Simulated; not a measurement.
# YIn5Rh (P4/mmm): cell relaxations under several functionals, by script

A script is to give cell relaxations under several functionals; the system is YIn5Rh (P4/mmm).

Program: an electronic-structure code, driven from Python. The levels of theory stand in the script. These are calculated values, not measurements.

### Step 1. The structure

Symmetry: P4/mmm, No. 123, tetragonal system. Conventional cell: a = 4.638 Å, b = 4.638 Å, c = 7.443 Å, α = 90.00°, β = 90.00°, γ = 90.00°. Around Y (site symmetry 4/mmm) lie 12 In at 3.23 to 3.28 Å. Around In (site symmetry 2mm) lie 2 Rh at 2.75 Å and 1 In at 2.96 Å. Around In (site symmetry 4/mmm) lie 8 In at 3.23 Å and 4 Y at 3.28 Å. Rh (site symmetry 4/mmm) has 8 In at 2.75 Å as nearest neighbours.

Input file yin5rh.xyz:

```xyz
7
Lattice="4.63781708 0.0 0.0 0.0 4.63781708 0.0 0.0 0.0 7.44292909" Properties=species:S:1:pos:R:3 pbc="T T T"
Y     0.00000000    0.00000000    0.00000000
In    0.00000000    2.31890854    2.24353633
In    0.00000000    2.31890854    5.19939276
In    2.31890854    0.00000000    2.24353633
In    2.31890854    0.00000000    5.19939276
In    2.31890854    2.31890854    0.00000000
Rh    0.00000000    0.00000000    3.72146454
```

### Step 2. The script

Input file yin5rh.py:

```python
import logging
import sys

import dft as az
import numpy as np

logging.basicConfig(stream=sys.stdout, format="%(levelname)s:%(name)s:%(message)s")
logger = logging.getLogger("dft_job")
logger.setLevel(logging.INFO)

def edges_and_angles(cell):
    cell = np.asarray(cell)
    a, b, c = np.linalg.norm(cell, axis=1)
    cosines = cell[1] @ cell[2] / (b * c), cell[0] @ cell[2] / (a * c), cell[0] @ cell[1] / (a * b)
    return (a, b, c, *np.degrees(np.arccos(cosines)))

system = az.Crystal.from_extxyz("yin5rh.xyz")

base = (
    system.calculation()
    .occupations("Fermi-Dirac", width=0.15)
    .kpoints(6, 6, 4)
    .relax(cell=True, force_tolerance=0.05)
)

levels = [("blyp", "d3bj"), ("pbesol", "d3bj"), ("pbesol", "none")]
logger.info("level            a       b       c    alpha   beta  gamma  V/atom  steps")
for name, dispersion in levels:
    seen = []
    run = base.functional(name, dispersion=dispersion).session().plan()
    out = run.execute(on_event=lambda e: seen.append(e) if e["event"] == "relax_step" else None)
    cell = out.lattice.cell_ang
    label = name if dispersion == "none" else f"{name}+{dispersion}"
    print("{:13s} {:7.4f} {:7.4f} {:7.4f} {:6.2f} {:6.2f} {:6.2f}".format(label, *edges_and_angles(cell)), f"{abs(np.linalg.det(cell)) / len(out.lattice.sites):7.3f} {len(seen):5d}")
```

### Step 3. Launch

Command:

```sh
> python yin5rh.py
```

The program printed:

```text
INFO:dft_job:level            a       b       c    alpha   beta  gamma  V/atom  steps
DeckWarning: basis.ecutwfc = 420 eV, auto-derived from the records' recommended cutoffs: set by Y (normal level)
blyp+d3bj      4.6217  4.6217  7.4330  90.00  90.00  90.00  22.681     5
pbesol+d3bj    4.5355  4.5355  7.2906  90.00  90.00  90.00  21.425     5
pbesol         4.5966  4.5966  7.3805  90.00  90.00  90.00  22.277     5
```

(Warnings from the package without file and line.)

It took 4.2 min on 1 thread of Intel Xeon Platinum 8175M at 2.50GHz (Skylake/Cascade Lake), shared host; peak memory 0.67 GiB.

### Step 4. Run by run

One row for each of the 3 runs:

```csv
run,functional,dispersion,energy (eV/atom),final volume (Å³/atom),pressure (GPa),SCF cycles in all,CPU time (s)
1,blyp,d3bj,-5479.4947,22.68,0.00,32,84
2,pbesol,d3bj,-5395.3357,21.42,-0.03,36,81
3,pbesol,none,-5394.8920,22.28,0.00,36,84
```

Energies are free energies F = E - TS of the smeared occupations. Totals hang on method, basis and potentials, so only like runs compare.

### Step 5. The relaxation of run 1, step by step

The steps of the relaxation:

| step | energy from step 1 (eV/cell) | largest force component (eV/Å) | pressure (GPa) | volume (Å³) |
| --- | --- | --- | --- | --- |
| 1 | 0.0000 | 0.2238 | -0.37 | 160.09 |
| 2 | 0.0054 | 0.2910 | 0.21 | 157.82 |
| 3 | -0.0117 | 0.0053 | -0.04 | 158.83 |
| 4 | -0.0118 | 0.0005 | 0.00 | 158.77 |
| 5 | -0.0115 | 0.0005 | 0.00 | 158.77 |

Step 1 is the start. Step 5 repeats the geometry before it on a plane-wave basis chosen anew for that cell, so its energy need not be comparable with the rows above. Step 2 was tried and not accepted.

|  | before | after | change |
| --- | --- | --- | --- |
| a (Å) | 4.638 | 4.622 | -0.3 % |
| b (Å) | 4.638 | 4.622 | -0.3 % |
| c (Å) | 7.443 | 7.433 | -0.1 % |
| volume (Å³/atom) | 22.87 | 22.68 | -0.8 % |
| shortest distance (Å) | 2.750 | 2.754 | +0.1 % |
| space group (0.01 Å) | P4/mmm | P4/mmm | same |

Forces and stress were held to the start's 16 operations: a distortion of lower symmetry was not tested.

### Step 6. How the relaxation of run 3 went

Relaxation path:

```
step  E - E(step 1) (eV/cell)  largest force component (eV/Å)  pressure (GPa)  volume (Å³)
   1                   0.0000                          0.0174           -1.94       160.09
   2                  -0.0115                          0.0180            1.69       152.77
   3                  -0.0272                          0.0024           -0.08       156.11
   4                  -0.0273                          0.0000            0.00       155.94
   5                  -0.0261                          0.0001            0.00       155.94
```

Step 1 is the start. Step 5 repeats the geometry before it on a plane-wave basis chosen anew for that cell, so its energy need not be comparable with the rows above.

|  | before | after | change |
| --- | --- | --- | --- |
| a (Å) | 4.638 | 4.597 | -0.9 % |
| b (Å) | 4.638 | 4.597 | -0.9 % |
| c (Å) | 7.443 | 7.381 | -0.8 % |
| volume (Å³/atom) | 22.87 | 22.28 | -2.6 % |
| shortest distance (Å) | 2.750 | 2.730 | -0.7 % |
| space group (0.01 Å) | P4/mmm | P4/mmm | same |

Forces and stress were held to the start's 16 operations: a distortion of lower symmetry was not tested.

### Step 7. Summary of results

| quantity | value |
| --- | --- |
| runs compared | 3 |
| relaxed volume | 21.42 (pbesol d3bj) to 22.68 Å³/atom (blyp d3bj) |

**Reading.** From smallest to largest: PBEsol+D3BJ (21.42 Å³ an atom, -6.3 % against the start), PBEsol (22.28 Å³ an atom, -2.6 % against the start) and BLYP+D3BJ (22.68 Å³ an atom, -0.8 % against the start). The spread is 5.9 % in volume. In run 1, the volume shrank by 0.8 % over 2 moves, and the space group stayed P4/mmm. In run 3, the volume shrank by 2.6 % over 3 moves, and the space group stayed P4/mmm. Notes:
- No spin polarisation was allowed.
- BLYP and dispersion corrections can be off by several per cent in the lattices of metals, and by several GPa in the pressure at a fixed cell.
- For a metal this k-point mesh is coarse: on a finer one energies can move by several to tens of meV an atom and pressures by half a GPa or more, differences at one mesh by less.
- The structure comes from a database of computed cells and needn't be a stable or known phase.
